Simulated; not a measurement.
**TiAl3: freezing in a mode**

The task, for TiAl3: freeze in mode 9 at growing amplitude.

Computed with an electronic-structure code (DFT PBEsol, scalar-relativistic, plane waves, PAW, unless a step's input says otherwise).

2 further runs of the same task are left out: 2 set aside as unsound or not needed. Runs told in other sessions of the task aren't counted.

## (1) The starting structure

Symmetry: Pm-3m, No. 221, cubic system. The conventional cell has a = 3.948 Å, b = 3.948 Å, c = 3.948 Å, α = 90.00°, β = 90.00°, γ = 90.00°. Around Ti (site symmetry m-3m) lie 12 Al at 2.79 Å. Al (site symmetry 4/mmm) has 8 Al at 2.79 Å and 4 Ti at 2.79 Å in its first shell of neighbours. Around Al (site symmetry 4/mmm) lie 4 Ti at 2.79 Å and 8 Al at 2.79 Å.

Structure file:

```
Ti Al
1.0
     3.94834    0.00000    0.00000
     0.00000    3.94834    0.00000
     0.00000    0.00000    7.89669
Ti Al
2 6
Direct
  0.00000 0.00000 0.00000
  0.00000 0.00000 0.50000
  0.50000 0.50000 0.50000
  0.50000 0.50000 0.00000
  0.50000 0.00000 0.25000
  0.50000 0.00000 0.75000
  0.00000 0.50000 0.25000
  0.00000 0.50000 0.75000
```

It goes back to an entry of the Materials Project, which need not be the stable form.

It is built from the cell relaxed beforehand with the same method (15.39 Å³/atom).

## (2) Zero of energy

The cell is repeated 2 times, 8 atoms in all. The reference gives a free energy of -8098.1238 eV, pressure 0.04 GPa, largest force 0.000 eV/Å and gap on the mesh none (metal). It was computed beforehand with the settings of the runs below.

## (3) Next: freezing in a mode

Mode 9 of the phonon run on this cell, counted from the lowest, is frozen in: each atom moves by x times its row below, so x is the largest displacement.

```
atom     ux      uy     uz
 Ti1  0.000   0.711  0.000
 Ti2  0.000   0.711  0.000
 Al3  0.000  -0.130  0.000
 Al4  0.000  -0.130  0.000
 Al5  0.000  -1.000  0.000
 Al6  0.000  -1.000  0.000
 Al7  0.000  -0.130  0.000
 Al8  0.000  -0.130  0.000
```

## (4) x = -0.200 Å

Contents of input.yaml:

```yaml
crystal:
  lattice:
    - [3.9483448101, 0.0, 0.0]
    - [0.0, 3.9483448101, 0.0]
    - [0.0, 0.0, 7.8966896202]
  atoms:
    - { symbol: Ti, position: [0.0, -0.0359965669, 0.0] }
    - { symbol: Ti, position: [0.0, -0.0359965669, 0.5] }
    - { symbol: Al, position: [0.5, 0.506602683, 0.5] }
    - { symbol: Al, position: [0.5, 0.506602683, 0.0] }
    - { symbol: Al, position: [0.5, 0.0506541373, 0.25] }
    - { symbol: Al, position: [0.5, 0.0506541373, 0.75] }
    - { symbol: Al, position: [0.0, 0.5066034251, 0.25] }
    - { symbol: Al, position: [0.0, 0.5066034251, 0.75] }
basis:
  ecutwfc: 420
kpoints:
  mp_grid: { grid: [12, 12, 6] }
hamiltonian:
  xc: pbesol
scf:
  occupations: { method: gaussian, width: 0.15 }
output:
  forces: true
  stress: true
  eigenvalues: true
```

Command:

```sh
$ dft run input.yaml --threads 2 --pin off --max-ram 5120MiB --backend cpu --events-out ev --progress --plain --runs-dir out
```

Standard output, cut to the lines that bear on the results:

```text
Warning: RAYON_NUM_THREADS=2 ignored (pool sized by the plan → 2); use --threads N
[...]
Pseudopotentials: kind: paw
Pseudopotential: Ti, paw, valence charge 12, recommended cutoff 420 eV (normal), Ti.paw
Pseudopotential: Al, paw, valence charge 3, recommended cutoff 420 eV (normal), Al.paw
Functional definition: PBEsol
[...]
Crystal: 8 atoms, lattice volume = 123.105 Å³
Basis set: ecut = 420 eV, 2435 PW (Γ), exchange–correlation on 54×54×108 points (8 copies of the dense FFT grid, shifted against one another)
Bands: 29, of which v1, the nominal top of the filled ones, is band 21 counted from 1 (20 counted from 0)
Symmetry: 8 space group operations
Space group: P4mm (ITA 99), of the structure as read, at distance tolerance 5.0e-5 Å
k-points: 196 of 864 (time reversal used)
[...]
SCF iter   1: F=—  HF=-8097.593897 eV  |F-HF|=—  |Δ(HF+E_count)|=         —  Δρ=3.04e-3  dr2=9.07e-3  ethr=1.77e-3  ⟨swp⟩=6.3  Hψ=27828  notcnv=0
[...]
SCF iter   6: F=-8097.591577 eV  HF=-8097.591577 eV  |F-HF|=9.46e-9  |Δ(HF+E_count)|=   5.81e-8  Δρ=3.71e-6  dr2=1.56e-8  ethr=2.38e-10  ⟨swp⟩=7.7  Hψ=21888  notcnv=0
[...]
SCF converged after 6 iterations
Free energy (F): -8097.591577 eV
[...]
E sigma→0 (E₀):  -8097.562377 eV
Entropy (-TS):   -0.058400 eV (-7.300 meV/atom)
Fermi energy:    10.420688 eV
[...]
--- Forces (eV/Å), atoms counted from 1 ---
  atom   1  Ti     0.00000000     1.74695385     0.00000000
  atom   2  Ti     0.00000000     1.74695385     0.00000000
  atom   3  Al     0.00000000    -0.18141161    -0.00000000
  atom   4  Al    -0.00000000    -0.18141161    -0.00000000
  atom   5  Al     0.00000000    -1.38410128     0.00000000
  atom   6  Al     0.00000000    -1.38410128     0.00000000
  atom   7  Al     0.00000000    -0.18143460    -0.00000000
  atom   8  Al     0.00000000    -0.18143460    -0.00000000
[...]
--- Stress (GPa, compression-positive) ---
        1.337663       0.000000       0.000000
        0.000000       2.641293       0.000000
        0.000000       0.000000       1.337728
  P = ⅓ Tr σ = 1.7722 GPa (17.722 kbar)
--- Band table (eV; the first three rows and the last of 196) ---
[...]
```

Run time: 27 s. Hardware: 2 threads of Arm Neoverse V2, shared host; peak memory 0.75 GiB.

## (5) Point x = 0.150 Å

Contents of input.yaml:

```yaml
crystal:
  lattice:
    - [3.9483448101, 0.0, 0.0]
    - [0.0, 3.9483448101, 0.0]
    - [0.0, 0.0, 7.8966896202]
  atoms:
    - { symbol: Ti, position: [0.0, 0.0269974252, 0.0] }
    - { symbol: Ti, position: [0.0, 0.0269974252, 0.5] }
    - { symbol: Al, position: [0.5, 0.4950479877, 0.5] }
    - { symbol: Al, position: [0.5, 0.4950479877, 0.0] }
    - { symbol: Al, position: [0.5, -0.037990603, 0.25] }
    - { symbol: Al, position: [0.5, -0.037990603, 0.75] }
    - { symbol: Al, position: [0.0, 0.4950474312, 0.25] }
    - { symbol: Al, position: [0.0, 0.4950474312, 0.75] }
basis:
  ecutwfc: 420
kpoints:
  mp_grid: { grid: [12, 12, 6] }
hamiltonian:
  xc: pbesol
scf:
  occupations: { method: gaussian, width: 0.15 }
output:
  forces: true
  stress: true
  eigenvalues: true
```

Command:

```sh
$ dft run input.yaml --threads 2 --pin off --max-ram 5120MiB --backend cpu --events-out ev --progress --plain --runs-dir out
```

Standard output, cut to the lines that bear on the results:

```text
Warning: RAYON_NUM_THREADS=2 ignored (pool sized by the plan → 2); use --threads N
[...]
[... 4 set-up lines as earlier in the session ...]
[...]
Crystal: 8 atoms, lattice volume = 123.105 Å³
Basis set: ecut = 420 eV, 2435 PW (Γ), exchange–correlation on 54×54×108 points (8 copies of the dense FFT grid, shifted against one another)
Bands: 29, of which v1, the nominal top of the filled ones, is band 21 counted from 1 (20 counted from 0)
[... 2 set-up lines as earlier in the session ...]
k-points: 196 of 864 (time reversal used)
[...]
SCF converged after 6 iterations
Free energy (F): -8097.824987 eV
[...]
E sigma→0 (E₀):  -8097.796002 eV
Entropy (-TS):   -0.057971 eV (-7.246 meV/atom)
Fermi energy:    10.444069 eV
[...]
--- Forces (eV/Å), atoms counted from 1 ---
  atom   1  Ti     0.00000000    -1.30504208     0.00000000
  atom   2  Ti     0.00000000    -1.30504208     0.00000000
  atom   3  Al     0.00000000     0.13547758     0.00000000
  atom   4  Al     0.00000000     0.13547758     0.00000000
  atom   5  Al     0.00000000     1.03407099     0.00000000
  atom   6  Al     0.00000000     1.03407099     0.00000000
  atom   7  Al     0.00000000     0.13549468     0.00000000
  atom   8  Al     0.00000000     0.13549468     0.00000000
[...]
--- Stress (GPa, compression-positive) ---
        0.760202       0.000000       0.000000
        0.000000       1.529230       0.000000
        0.000000       0.000000       0.760237
  P = ⅓ Tr σ = 1.0166 GPa (10.166 kbar)
--- Band table (eV; the first three rows and the last of 196) ---
[...]
```

It took 26 s on 2 threads of Arm Neoverse V2, shared host; peak memory 0.75 GiB.

## (6) x = -0.100 Å

Contents of input.yaml:

```yaml
crystal:
  lattice:
    - [3.9483448101, 0.0, 0.0]
    - [0.0, 3.9483448101, 0.0]
    - [0.0, 0.0, 7.8966896202]
  atoms:
    - { symbol: Ti, position: [0.0, -0.0179982834, 0.0] }
    - { symbol: Ti, position: [0.0, -0.0179982834, 0.5] }
    - { symbol: Al, position: [0.5, 0.5033013415, 0.5] }
    - { symbol: Al, position: [0.5, 0.5033013415, 0.0] }
    - { symbol: Al, position: [0.5, 0.0253270686, 0.25] }
    - { symbol: Al, position: [0.5, 0.0253270686, 0.75] }
    - { symbol: Al, position: [0.0, 0.5033017126, 0.25] }
    - { symbol: Al, position: [0.0, 0.5033017126, 0.75] }
basis:
  ecutwfc: 420
kpoints:
  mp_grid: { grid: [12, 12, 6] }
hamiltonian:
  xc: pbesol
scf:
  occupations: { method: gaussian, width: 0.15 }
output:
  forces: true
  stress: true
  eigenvalues: true
```

Command:

```sh
$ dft run input.yaml --threads 2 --pin off --max-ram 5120MiB --backend cpu --events-out ev --progress --plain --runs-dir out
```

Standard output, cut to the lines that bear on the results:

```text
[...]
SCF converged after 6 iterations
Free energy (F): -8097.991168 eV
[...]
E sigma→0 (E₀):  -8097.962481 eV
Entropy (-TS):   -0.057375 eV (-7.172 meV/atom)
Fermi energy:    10.460914 eV
[...]
--- Forces (eV/Å), atoms counted from 1 ---
  atom   1  Ti     0.00000000     0.86760576     0.00000000
  atom   2  Ti     0.00000000     0.86760576     0.00000000
  atom   3  Al     0.00000000    -0.08993450    -0.00000000
  atom   4  Al     0.00000000    -0.08993450    -0.00000000
  atom   5  Al     0.00000000    -0.68772807     0.00000000
  atom   6  Al     0.00000000    -0.68772807     0.00000000
  atom   7  Al     0.00000000    -0.08994582     0.00000000
  atom   8  Al     0.00000000    -0.08994582     0.00000000
[...]
--- Stress (GPa, compression-positive) ---
        0.355904      -0.000000       0.000000
        0.000000       0.709051       0.000000
        0.000000       0.000000       0.355919
  P = ⅓ Tr σ = 0.4736 GPa (4.736 kbar)
--- Band table (eV; the first three rows and the last of 196) ---
[...]
```

Run time: 26 s. Hardware: 2 threads of Arm Neoverse V2, shared host; peak memory 0.75 GiB.

## (7) x = 0.050 Å

Contents of input.yaml:

```yaml
crystal:
  lattice:
    - [3.9483448101, 0.0, 0.0]
    - [0.0, 3.9483448101, 0.0]
    - [0.0, 0.0, 7.8966896202]
  atoms:
    - { symbol: Ti, position: [0.0, 0.0089991417, 0.0] }
    - { symbol: Ti, position: [0.0, 0.0089991417, 0.5] }
    - { symbol: Al, position: [0.5, 0.4983493292, 0.5] }
    - { symbol: Al, position: [0.5, 0.4983493292, 0.0] }
    - { symbol: Al, position: [0.5, -0.0126635343, 0.25] }
    - { symbol: Al, position: [0.5, -0.0126635343, 0.75] }
    - { symbol: Al, position: [0.0, 0.4983491437, 0.25] }
    - { symbol: Al, position: [0.0, 0.4983491437, 0.75] }
basis:
  ecutwfc: 420
kpoints:
  mp_grid: { grid: [12, 12, 6] }
hamiltonian:
  xc: pbesol
scf:
  occupations: { method: gaussian, width: 0.15 }
output:
  forces: true
  stress: true
  eigenvalues: true
```

Command:

```sh
$ dft run input.yaml --threads 2 --pin off --max-ram 5120MiB --backend cpu --events-out ev --progress --plain --runs-dir out
```

Standard output, cut to the lines that bear on the results:

```text
[...]
SCF converged after 6 iterations
Free energy (F): -8098.090673 eV
[...]
E sigma→0 (E₀):  -8098.062232 eV
Entropy (-TS):   -0.056883 eV (-7.110 meV/atom)
Fermi energy:    10.471105 eV
[...]
--- Forces (eV/Å), atoms counted from 1 ---
  atom   1  Ti     0.00000000    -0.43308666     0.00000000
  atom   2  Ti     0.00000000    -0.43308666     0.00000000
  atom   3  Al     0.00000000     0.04482946     0.00000000
  atom   4  Al     0.00000000     0.04482946     0.00000000
  atom   5  Al     0.00000000     0.34342363     0.00000000
  atom   6  Al     0.00000000     0.34342363     0.00000000
  atom   7  Al     0.00000000     0.04483510     0.00000000
  atom   8  Al     0.00000000     0.04483510     0.00000000
[...]
--- Stress (GPa, compression-positive) ---
        0.116698       0.000000       0.000000
        0.000000       0.206686       0.000000
        0.000000       0.000000       0.116700
  P = ⅓ Tr σ = 0.1467 GPa (1.467 kbar)
--- Band table (eV; the first three rows and the last of 196) ---
[...]
```

Run time: 26 s. Hardware: 2 threads of Arm Neoverse V2, shared host; peak memory 0.75 GiB.

## (8) Point x = 0.175 Å

Contents of input.yaml:

```yaml
crystal:
  lattice:
    - [3.9483448101, 0.0, 0.0]
    - [0.0, 3.9483448101, 0.0]
    - [0.0, 0.0, 7.8966896202]
  atoms:
    - { symbol: Ti, position: [0.0, 0.031496996, 0.0] }
    - { symbol: Ti, position: [0.0, 0.031496996, 0.5] }
    - { symbol: Al, position: [0.5, 0.4942226524, 0.5] }
    - { symbol: Al, position: [0.5, 0.4942226524, 0.0] }
    - { symbol: Al, position: [0.5, -0.0443223701, 0.25] }
    - { symbol: Al, position: [0.5, -0.0443223701, 0.75] }
    - { symbol: Al, position: [0.0, 0.494222003, 0.25] }
    - { symbol: Al, position: [0.0, 0.494222003, 0.75] }
basis:
  ecutwfc: 420
kpoints:
  mp_grid: { grid: [12, 12, 6] }
hamiltonian:
  xc: pbesol
scf:
  occupations: { method: gaussian, width: 0.15 }
output:
  forces: true
  stress: true
  eigenvalues: true
```

Command:

```sh
$ dft run input.yaml --threads 2 --pin off --max-ram 5120MiB --backend cpu --events-out ev --progress --plain --runs-dir out
```

Standard output, cut to the lines that bear on the results:

```text
[...]
SCF converged after 6 iterations
Free energy (F): -8097.716732 eV
[...]
E sigma→0 (E₀):  -8097.687621 eV
Entropy (-TS):   -0.058222 eV (-7.278 meV/atom)
Fermi energy:    10.433188 eV
[...]
--- Forces (eV/Å), atoms counted from 1 ---
  atom   1  Ti    -0.00000000    -1.52533703    -0.00000000
  atom   2  Ti    -0.00000000    -1.52533703    -0.00000000
  atom   3  Al     0.00000000     0.15840805     0.00000000
  atom   4  Al     0.00000000     0.15840805     0.00000000
  atom   5  Al    -0.00000000     1.20849782     0.00000000
  atom   6  Al    -0.00000000     1.20849782     0.00000000
  atom   7  Al     0.00000000     0.15842808     0.00000000
  atom   8  Al     0.00000000     0.15842808     0.00000000
[...]
--- Stress (GPa, compression-positive) ---
        1.026664       0.000000       0.000000
        0.000000       2.050835       0.000000
        0.000000       0.000000       1.026712
  P = ⅓ Tr σ = 1.3681 GPa (13.681 kbar)
--- Band table (eV; the first three rows and the last of 196) ---
[...]
```

Run time: 32 s. Hardware: 2 threads of Arm Neoverse V2, shared host; peak memory 0.76 GiB.

## (9) x = 0.125 Å

Contents of input.yaml:

```yaml
crystal:
  lattice:
    - [3.9483448101, 0.0, 0.0]
    - [0.0, 3.9483448101, 0.0]
    - [0.0, 0.0, 7.8966896202]
  atoms:
    - { symbol: Ti, position: [0.0, 0.0224978543, 0.0] }
    - { symbol: Ti, position: [0.0, 0.0224978543, 0.5] }
    - { symbol: Al, position: [0.5, 0.4958733231, 0.5] }
    - { symbol: Al, position: [0.5, 0.4958733231, 0.0] }
    - { symbol: Al, position: [0.5, -0.0316588358, 0.25] }
    - { symbol: Al, position: [0.5, -0.0316588358, 0.75] }
    - { symbol: Al, position: [0.0, 0.4958728593, 0.25] }
    - { symbol: Al, position: [0.0, 0.4958728593, 0.75] }
basis:
  ecutwfc: 420
kpoints:
  mp_grid: { grid: [12, 12, 6] }
hamiltonian:
  xc: pbesol
scf:
  occupations: { method: gaussian, width: 0.15 }
output:
  forces: true
  stress: true
  eigenvalues: true
```

Command:

```sh
$ dft run input.yaml --threads 2 --pin off --max-ram 5120MiB --backend cpu --events-out ev --progress --plain --runs-dir out
```

Standard output, cut to the lines that bear on the results:

```text
[...]
SCF converged after 6 iterations
Free energy (F): -8097.916440 eV
[...]
E sigma→0 (E₀):  -8097.887602 eV
Entropy (-TS):   -0.057676 eV (-7.210 meV/atom)
Fermi energy:    10.453315 eV
[...]
--- Forces (eV/Å), atoms counted from 1 ---
  atom   1  Ti    -0.00000000    -1.08586370    -0.00000000
  atom   2  Ti    -0.00000000    -1.08586370    -0.00000000
  atom   3  Al     0.00000000     0.11264825    -0.00000000
  atom   4  Al     0.00000000     0.11264825    -0.00000000
  atom   5  Al    -0.00000000     0.86055582     0.00000000
  atom   6  Al    -0.00000000     0.86055582     0.00000000
  atom   7  Al     0.00000000     0.11266242    -0.00000000
  atom   8  Al     0.00000000     0.11266242    -0.00000000
[...]
--- Stress (GPa, compression-positive) ---
        0.536979       0.000000       0.000000
        0.000000       1.080778       0.000000
        0.000000       0.000000       0.537002
  P = ⅓ Tr σ = 0.7183 GPa (7.183 kbar)
--- Band table (eV; the first three rows and the last of 196) ---
[...]
```

Wall time 26 s (2 threads of Arm Neoverse V2, shared host); peak memory 0.75 GiB.

## (10) x = 0.075 Å

Contents of input.yaml:

```yaml
crystal:
  lattice:
    - [3.9483448101, 0.0, 0.0]
    - [0.0, 3.9483448101, 0.0]
    - [0.0, 0.0, 7.8966896202]
  atoms:
    - { symbol: Ti, position: [0.0, 0.0134987126, 0.0] }
    - { symbol: Ti, position: [0.0, 0.0134987126, 0.5] }
    - { symbol: Al, position: [0.5, 0.4975239939, 0.5] }
    - { symbol: Al, position: [0.5, 0.4975239939, 0.0] }
    - { symbol: Al, position: [0.5, -0.0189953015, 0.25] }
    - { symbol: Al, position: [0.5, -0.0189953015, 0.75] }
    - { symbol: Al, position: [0.0, 0.4975237156, 0.25] }
    - { symbol: Al, position: [0.0, 0.4975237156, 0.75] }
basis:
  ecutwfc: 420
kpoints:
  mp_grid: { grid: [12, 12, 6] }
hamiltonian:
  xc: pbesol
scf:
  occupations: { method: gaussian, width: 0.15 }
output:
  forces: true
  stress: true
  eigenvalues: true
```

Command:

```sh
$ dft run input.yaml --threads 2 --pin off --max-ram 5120MiB --backend cpu --events-out ev --progress --plain --runs-dir out
```

Standard output, cut to the lines that bear on the results:

```text
Warning: RAYON_NUM_THREADS=2 ignored (pool sized by the plan → 2); use --threads N
[...]
[... 4 set-up lines as earlier in the session ...]
[...]
Crystal: 8 atoms, lattice volume = 123.105 Å³
Basis set: ecut = 420 eV, 2435 PW (Γ), exchange–correlation on 54×54×108 points (8 copies of the dense FFT grid, shifted against one another)
Bands: 29, of which v1, the nominal top of the filled ones, is band 21 counted from 1 (20 counted from 0)
[... 2 set-up lines as earlier in the session ...]
k-points: 196 of 864 (time reversal used)
[...]
SCF converged after 6 iterations
Free energy (F): -8098.049230 eV
[...]
E sigma→0 (E₀):  -8098.020680 eV
Entropy (-TS):   -0.057100 eV (-7.138 meV/atom)
Fermi energy:    10.466850 eV
[...]
--- Forces (eV/Å), atoms counted from 1 ---
  atom   1  Ti    -0.00000000    -0.65007581    -0.00000000
  atom   2  Ti     0.00000000    -0.65007581    -0.00000000
  atom   3  Al     0.00000000     0.06733358    -0.00000000
  atom   4  Al     0.00000000     0.06733358    -0.00000000
  atom   5  Al    -0.00000000     0.51540263     0.00000000
  atom   6  Al    -0.00000000     0.51540263     0.00000000
  atom   7  Al     0.00000000     0.06734206     0.00000000
  atom   8  Al     0.00000000     0.06734206     0.00000000
[...]
--- Stress (GPa, compression-positive) ---
        0.216058       0.000000       0.000000
        0.000000       0.416942       0.000000
        0.000000       0.000000       0.216064
  P = ⅓ Tr σ = 0.2830 GPa (2.830 kbar)
--- Band table (eV; the first three rows and the last of 196) ---
[...]
```

It took 26 s on 2 threads of Arm Neoverse V2, shared host; peak memory 0.75 GiB.

## (11) x = 0.025 Å

Contents of input.yaml:

```yaml
crystal:
  lattice:
    - [3.9483448101, 0.0, 0.0]
    - [0.0, 3.9483448101, 0.0]
    - [0.0, 0.0, 7.8966896202]
  atoms:
    - { symbol: Ti, position: [0.0, 0.0044995709, 0.0] }
    - { symbol: Ti, position: [0.0, 0.0044995709, 0.5] }
    - { symbol: Al, position: [0.5, 0.4991746646, 0.5] }
    - { symbol: Al, position: [0.5, 0.4991746646, 0.0] }
    - { symbol: Al, position: [0.5, -0.0063317672, 0.25] }
    - { symbol: Al, position: [0.5, -0.0063317672, 0.75] }
    - { symbol: Al, position: [0.0, 0.4991745719, 0.25] }
    - { symbol: Al, position: [0.0, 0.4991745719, 0.75] }
basis:
  ecutwfc: 420
kpoints:
  mp_grid: { grid: [12, 12, 6] }
hamiltonian:
  xc: pbesol
scf:
  occupations: { method: gaussian, width: 0.15 }
output:
  forces: true
  stress: true
  eigenvalues: true
```

Command:

```sh
$ dft run input.yaml --threads 2 --pin off --max-ram 5120MiB --backend cpu --events-out ev --progress --plain --runs-dir out
```

Standard output, cut to the lines that bear on the results:

```text
Warning: RAYON_NUM_THREADS=2 ignored (pool sized by the plan → 2); use --threads N
[...]
[... 4 set-up lines as earlier in the session ...]
[...]
Crystal: 8 atoms, lattice volume = 123.105 Å³
Basis set: ecut = 420 eV, 2435 PW (Γ), exchange–correlation on 54×54×108 points (8 copies of the dense FFT grid, shifted against one another)
Bands: 29, of which v1, the nominal top of the filled ones, is band 21 counted from 1 (20 counted from 0)
[... 2 set-up lines as earlier in the session ...]
k-points: 196 of 864 (time reversal used)
[...]
SCF converged after 6 iterations
Free energy (F): -8098.115526 eV
[...]
E sigma→0 (E₀):  -8098.087155 eV
Entropy (-TS):   -0.056743 eV (-7.093 meV/atom)
Fermi energy:    10.473665 eV
[...]
--- Forces (eV/Å), atoms counted from 1 ---
  atom   1  Ti     0.00000000    -0.21645460     0.00000000
  atom   2  Ti     0.00000000    -0.21645460     0.00000000
  atom   3  Al     0.00000000     0.02239620    -0.00000000
  atom   4  Al     0.00000000     0.02239620    -0.00000000
  atom   5  Al     0.00000000     0.17165976     0.00000000
  atom   6  Al     0.00000000     0.17165976     0.00000000
  atom   7  Al     0.00000000     0.02239901     0.00000000
  atom   8  Al     0.00000000     0.02239901     0.00000000
[...]
--- Stress (GPa, compression-positive) ---
        0.057298       0.000000       0.000000
        0.000000       0.079897       0.000000
        0.000000       0.000000       0.057296
  P = ⅓ Tr σ = 0.0648 GPa (0.648 kbar)
--- Band table (eV; the first three rows and the last of 196) ---
[...]
```

Run time: 25 s. Hardware: 2 threads of Arm Neoverse V2, shared host; peak memory 0.75 GiB.

## (12) All points together

All points in order; energies are free energies above the reference cell:

| x (Å) | ΔE (meV/cell) | force along the mode (eV/Å) | pressure (GPa) |
| --- | --- | --- | --- |
| -0.200 | 532.2 | 5.346 | 1.8 |
| -0.100 | 132.6 | 2.655 | 0.5 |
| 0.000 | 0.0 | 0.000 | 0.0 |
| 0.025 | 8.3 | -0.663 | 0.1 |
| 0.050 | 33.1 | -1.326 | 0.1 |
| 0.075 | 74.6 | -1.990 | 0.3 |
| 0.125 | 207.4 | -3.323 | 0.7 |
| 0.150 | 298.8 | -3.994 | 1.0 |
| 0.175 | 407.1 | -4.667 | 1.4 |

Not run, since symmetry makes them alike: 0.200 repeats -0.200, -0.150 repeats 0.150, 0.100 repeats -0.100, -0.050 repeats 0.050. Energy, pressure and gap are the same there.

## (13) Summary of results

```
                                          quantity     value
                   harmonic wavenumber of the mode  263 cm⁻¹
the same from the force at an amplitude of 0.025 Å  263 cm⁻¹
```

What this shows: The force at the smallest amplitude gives 263 cm⁻¹ against 263 cm⁻¹ from the phonon run, so the curve is close to a parabola there. The undisturbed cell stays the lowest of the sampled points.
